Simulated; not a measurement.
Program: an electronic-structure code.

input.yaml

```yaml
crystal:
  lattice:
    - [0.0, 5.2786, 5.2786]
    - [5.2786, 0.0, 5.2786]
    - [5.2786, 5.2786, 0.0]
  atoms:
    - { symbol: Ca, position: [-0.00036221, 0.00101703, -0.00240576] }
    - { symbol: F, position: [0.12616684, 0.12805161, 0.1212881] }
    - { symbol: F, position: [0.37413973, 0.37591416, 0.37332231] }
    - { symbol: Ca, position: [-0.00033137, 0.00110762, 0.49886067] }
    - { symbol: F, position: [0.1245899, 0.1256049, 0.62357602] }
    - { symbol: Ca, position: [-0.00083274, 0.50075094, -0.00133358] }
    - { symbol: F, position: [0.12589879, 0.62379745, 0.12161187] }
    - { symbol: F, position: [0.37388541, 0.87581258, 0.37346387] }
    - { symbol: Ca, position: [-0.00034161, 0.49967471, 0.49892086] }
    - { symbol: F, position: [0.12625136, 0.6235106, 0.62572889] }
    - { symbol: F, position: [0.37425799, 0.87545795, 0.87379156] }
    - { symbol: Ca, position: [0.49932071, 0.00068688, -0.00153232] }
    - { symbol: F, position: [0.62239106, 0.12735182, 0.1219252] }
    - { symbol: F, position: [0.87433502, 0.37539589, 0.37396219] }
    - { symbol: Ca, position: [0.49835481, 0.00097793, 0.49884] }
    - { symbol: F, position: [0.62202535, 0.1276406, 0.62547806] }
    - { symbol: F, position: [0.87405108, 0.37566912, 0.87345035] }
    - { symbol: Ca, position: [0.49928811, 0.5006695, -0.00147036] }
    - { symbol: F, position: [0.62450652, 0.62561667, 0.12357134] }
    - { symbol: F, position: [0.87461346, 0.8757261, 0.37350793] }
    - { symbol: Ca, position: [0.49921228, 0.50076482, 0.49849081] }
    - { symbol: F, position: [0.62229423, 0.6241995, 0.62509853] }
    - { symbol: F, position: [0.8743053, 0.87604862, 0.87322375] }
magnetization:
  spin_polarized: true
basis:
  ecutwfc: 420.0
kpoints:
  mp_grid: { grid: [2, 2, 2] }
hamiltonian:
  xc: pbesol
  pseudopotentials: { kind: paw, paw: { folder: soft_1 } }
scf:
  occupations: { method: gaussian, width: 0.02 }
  lower_state_search: "off"
  max_iter: 3
neb:
  images: 3
  f_tol: 0.05
  max_iterations: 8
  order_check: false
  final_atoms:
    - { symbol: Ca, position: [-1.42e-05, -1.42e-05, -1.407e-05] }
    - { symbol: F, position: [0.37312303, 0.37312303, -0.12312303] }
    - { symbol: F, position: [0.37499996, 0.37499996, 0.37500004] }
    - { symbol: Ca, position: [-1.42e-05, -1.42e-05, 0.50004247] }
    - { symbol: F, position: [0.12493006, 0.12493006, 0.62506994] }
    - { symbol: Ca, position: [-1.433e-05, 0.50004245, -1.406e-05] }
    - { symbol: F, position: [0.12493008, 0.62506987, 0.12493009] }
    - { symbol: F, position: [0.37312287, 0.87687709, 0.37312301] }
    - { symbol: Ca, position: [0.00100915, 0.49966368, 0.49966359] }
    - { symbol: F, position: [0.12493008, 0.62506987, 0.62506996] }
    - { symbol: F, position: [0.37312287, 0.87687709, 0.87687702] }
    - { symbol: Ca, position: [0.50004245, -1.433e-05, -1.406e-05] }
    - { symbol: F, position: [0.62506987, 0.12493008, 0.12493009] }
    - { symbol: F, position: [0.87687709, 0.37312287, 0.37312301] }
    - { symbol: Ca, position: [0.49966368, 0.00100915, 0.49966359] }
    - { symbol: F, position: [0.62506987, 0.12493008, 0.62506996] }
    - { symbol: F, position: [0.87687709, 0.37312287, 0.87687702] }
    - { symbol: Ca, position: [0.49966371, 0.49966371, 0.0010092] }
    - { symbol: F, position: [0.62506992, 0.62506992, 0.12493008] }
    - { symbol: F, position: [0.87687707, 0.87687707, 0.37312293] }
    - { symbol: Ca, position: [0.49966371, 0.49966371, 0.49966338] }
    - { symbol: F, position: [0.62500009, 0.62500009, 0.62499991] }
    - { symbol: F, position: [0.87500006, 0.87500006, 0.87499994] }
```

Launched with:

```bash
$ dft run input.yaml --threads 4 --pin off --max-ram 10240MiB --backend cpu --events-out ev --progress --plain --runs-dir out
```

What does the program answer?

No converged result was reached.

```
[...]
Error: did not converge after 3 iterations: dr2 = 4.80e0 (threshold 1.00e-7), under the density mixer `msr1`, which `scf.mixing.algorithm: auto` chose by the deck's other keys (type `scf.mixing.algorithm: msr1` to keep it); raise `scf.max_iter`, which need not help a stalled SCF, or adjust the mixing (`scf.mixing`) or, under a smearing, its width (`scf.occupations.width`, in either direction: another width is another result); this run sums exchange and correlation on more points than the dense …
```

The run behind this (23 atoms in its input, 3 SCF iterations) lasted 2.1 s of wall time on 4 threads of Intel Xeon Platinum 8488C (Sapphire Rapids), with a peak memory of 1.1 GiB. The host was shared with other jobs. The program was a development build.
